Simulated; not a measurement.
# CH6BClSn: reading failed and doubtful runs

Aim: try 3 inputs for CH6BClSn as typed, read how each ends, and find what has to change.

Computed with an electronic-structure code, Gaussian basis. Level: the settings change from run to run.

**1. The relaxed structure**

The geometry comes from an earlier relaxation with PBE0-D4 in a triple-zeta def2 set; it is a stationary point, not always the lowest conformer. Sn takes a core potential in def2 sets; no spin-orbit term is included.

SMILES `C[BH][SnH2][Cl]`, 10 atoms, charge 0, spin multiplicity 1.

Atoms are counted from 1 here; the program's logs count them from 0.

Bond lengths: C1–B2 1.545 Å, C1–H5 1.091 Å, C1–H6 1.106 Å, C1–H7 1.093 Å, B2–Sn3 2.255 Å, B2–H8 1.196 Å, Sn3–Cl4 2.351 Å, Sn3–H9 1.711 Å, Sn3–H10 1.710 Å. Angles: B2–C1–H5 117.3°, B2–C1–H6 102.9°, B2–C1–H7 113.6°, H5–C1–H6 106.4°, H5–C1–H7 110.2°, H6–C1–H7 105.0°, C1–B2–Sn3 122.7°, C1–B2–H8 120.5°, Sn3–B2–H8 116.7°, B2–Sn3–Cl4 108.2°, B2–Sn3–H9 115.0°, B2–Sn3–H10 115.9°, Cl4–Sn3–H9 104.2°, Cl4–Sn3–H10 104.1°, H9–Sn3–H10 108.2°.

**2. Input 1**

in.yaml

```yaml
crystal:
  periodic: [false, false, false]
  atoms:
    - {symbol: C, position_ang: [-1.026400, 0.540486, -0.087231]}
    - {symbol: B, position_ang: [-0.429039, -0.263564, -0.219570]}
    - {symbol: Sn, position_ang: [0.909402, -0.366815, 0.290210]}
    - {symbol: Cl, position_ang: [1.488427, -1.717993, -0.311517]}
    - {symbol: H, position_ang: [-0.688377, 0.972028, 0.427077]}
    - {symbol: H, position_ang: [-0.812508, 0.842456, -0.674068]}
    - {symbol: H, position_ang: [-1.776068, 0.492181, -0.034280]}
    - {symbol: H, position_ang: [-0.732153, -0.793442, -0.541987]}
    - {symbol: H, position_ang: [1.013630, -0.519277, 1.261376]}
    - {symbol: H, position_ang: [1.536769, 0.517915, -0.049147]}
basis:
  gaussian: {orbitals: ANO-RCC-VTZP}
hamiltonian: {xc: {name: PBE-QIDH}}
scf: {lower_state_search: off}
```

Started as:

```bash
$ dft run in.yaml --threads 4 --pin off --events-out ev --progress --plain --max-ram 10444MiB
```

Standard output:

```text
Functional definition: PBE-QIDH
  name "PBE-QIDH"
  cite "Brémond, Sancho-García, Pérez-Jiménez & Adamo, J. Chem. Phys. 141, 031101 (2014) doi:10.1063/1.4890314"
  cite "Perdew, Burke & Ernzerhof, Phys. Rev. Lett. 77, 3865 (1996) doi:10.1103/PhysRevLett.77.3865"
  parameter a = 3^(-1/3)
  parameter c = 1/3
  exchange = (1 - a)*pbe_x + a*exact_x
  correlation = (1 - c)*pbe_c + c*(mp2_os + mp2_ss)
these checks for a lower state are left out or cut short: stability, starts, cluster_reference, orbital_swaps, neighbouring_geometries, increment
1563 factors; integrals over basis functions are off by at most 7.6e-4 eV
mean field evaluation 1: about -182299.4225 eV, gradient 1.1e2 eV
mean field evaluation 2: about -182299.8416 eV, gradient 1.1e2 eV
mean field evaluation 4: about -182322.1909 eV, gradient 1.6e1 eV
mean field evaluation 8: about -182322.6302 eV, gradient 1.4e0 eV
mean field evaluation 16: about -182322.6366 eV, gradient 1.9e-3 eV
mean field -182322.63657699 eV, -6700.2333114828 hartree, gradient 8.4e-6 eV, S^2 0.000000; 0 other end points of the search recorded, 0 dependent functions left out
25 core orbitals not correlated: weight in the atoms' cores, before any rotation towards them, 0.999 or more for the frozen orbitals, at most 0.001 for the correlated occupied ones
reference -182322.63660288 eV, -6700.2333124343 hartree; 17, 17 occupied and 204, 204 virtual orbitals, 1563 factors
second order -34.83999290 eV of doubles, -0.00000000 eV of singles
Total energy: -182334.24993385 eV, -6700.6600944756 hartree
Relativity: scalar
Checks for a lower state left out: stability, starts, cluster_reference, orbital_swaps, neighbouring_geometries, increment
```

Wall time 9 s (4 threads of Intel Xeon 6975P-C, shared host); peak memory 0.86 GiB.

**Diagnosis.** The run converged, but a converged run isn't a right one. The geometry is squeezed well below its size. The shortest distance is 0.69 Å (B2–H8), against 1.09 Å in the relaxed molecule. Its energy is no property of the relaxed molecule. Fix: use the relaxed coordinates.

**3. Input 2**

in.yaml

```yaml
crystal:
  periodic: [false, false, false]
  atoms:
    - {symbol: C, position_ang: [-1.712202, 0.776747, -0.242393]}
    - {symbol: B, position_ang: [-0.452279, -0.574541, -0.357107]}
    - {symbol: Sn, position_ang: [1.479674, -0.602364, 0.673423]}
    - {symbol: Cl, position_ang: [2.307339, -2.525383, -0.395752]}
    - {symbol: H, position_ang: [-1.103017, 1.578354, 0.491551]}
    - {symbol: H, position_ang: [-1.309652, 1.436624, -1.259419]}
    - {symbol: H, position_ang: [-2.799730, 0.545287, 0.009690]}
    - {symbol: H, position_ang: [-1.006791, -1.394838, -1.056854]}
    - {symbol: H, position_ang: [1.603688, -0.911162, 2.398374]}
    - {symbol: H, position_ang: [2.348584, 0.923527, 0.067132]}
basis:
  gaussian: {orbitals: def2-SVP}
magnetization: {spin_polarized: true, initial_magnetization: 1}
hamiltonian: {xc: {name: wPBEh}}
output: {forces: true}
```

Same command.

Standard output:

```text
Error: a molecule whose nuclei and cores have a total charge of 56 cannot have a net charge of 0 together with 1 unpaired electrons
```

Wall time 0.05 s (4 threads of Intel Xeon 6975P-C, shared host).

Diagnosis: The program refused the input. The number of unpaired electrons doesn't fit the electron count. Its coordinates are also moved off the relaxed structure (shortest distance 1.14 Å, against 1.09 Å), and have to be restored too. Cure: make charge and initial_magnetization agree: an even electron count takes an even number of unpaired electrons.

**4. Input 3**

in.yaml

```yaml
crystal:
  periodic: [false, false, false]
  atoms:
    - {symbol: C, position_ang: [-1.466286, 0.900811, -0.145386]}
    - {symbol: B, position_ang: [-0.612913, -0.376520, -0.313671]}
    - {symbol: Sn, position_ang: [1.515670, -0.524021, 0.414586]}
    - {symbol: Cl, position_ang: [2.480712, -2.454275, -0.519195]}
    - {symbol: H, position_ang: [-1.147296, 1.620047, 0.610110]}
    - {symbol: H, position_ang: [-1.354180, 1.404093, -1.123446]}
    - {symbol: H, position_ang: [-2.537240, 0.703116, -0.048972]}
    - {symbol: H, position_ang: [-1.045933, -1.322404, -0.903311]}
    - {symbol: H, position_ang: [1.689384, -0.741825, 2.102293]}
    - {symbol: H, position_ang: [2.561282, 0.739878, -0.070210]}
basis:
  gaussian: {orbitals: def2-mTZVP}
total_charge: 1
magnetization: {spin_polarized: true, initial_magnetization: 1}
hamiltonian: {xc: {name: HF}}
correlation: {method: mp2, frozen_orbitals: {C: 0}}
```

Launched as before.

Standard output:

```text
Functional definition: HF
  name "HF"
  cite "Fock, Z. Phys. 61, 126 (1930) doi:10.1007/BF01340294"
  parent pbe
  exchange = exact_x
  correlation = 0
Error: "frozen_orbitals" has no count for B
```

It took 0.05 s on 4 threads of Intel Xeon 6975P-C, shared host.

**Diagnosis.** Refused before any calculation. Frozen orbitals are typed for one element alone, and the program wants a count for each. It also asks for charge 1 and multiplicity 2, another species or state than the molecule above. To mend it, leave frozen_orbitals out, or give every element a count that its core really has, and set charge and spin to those of the species named.

**5. Summary**

```csv
input,level,ended,cause,time
1,PBE-QIDH/ANO-RCC-VTZP,converged,the geometry is squeezed well below its size,9 s
2,wPBEh/def2-SVP,refused,the number of unpaired electrons doesn't fit the electron count,0.05 s
3,MP2/def2-mTZVP,refused,"frozen orbitals are typed for one element alone, and the program wants a count for each",0.05 s
```

1 converged, 2 refused. A refusal costs next to no computing time. The dangerous case is the input that converges on a wrong geometry, charge, spin, basis or grid: often only a look at the input shows it.
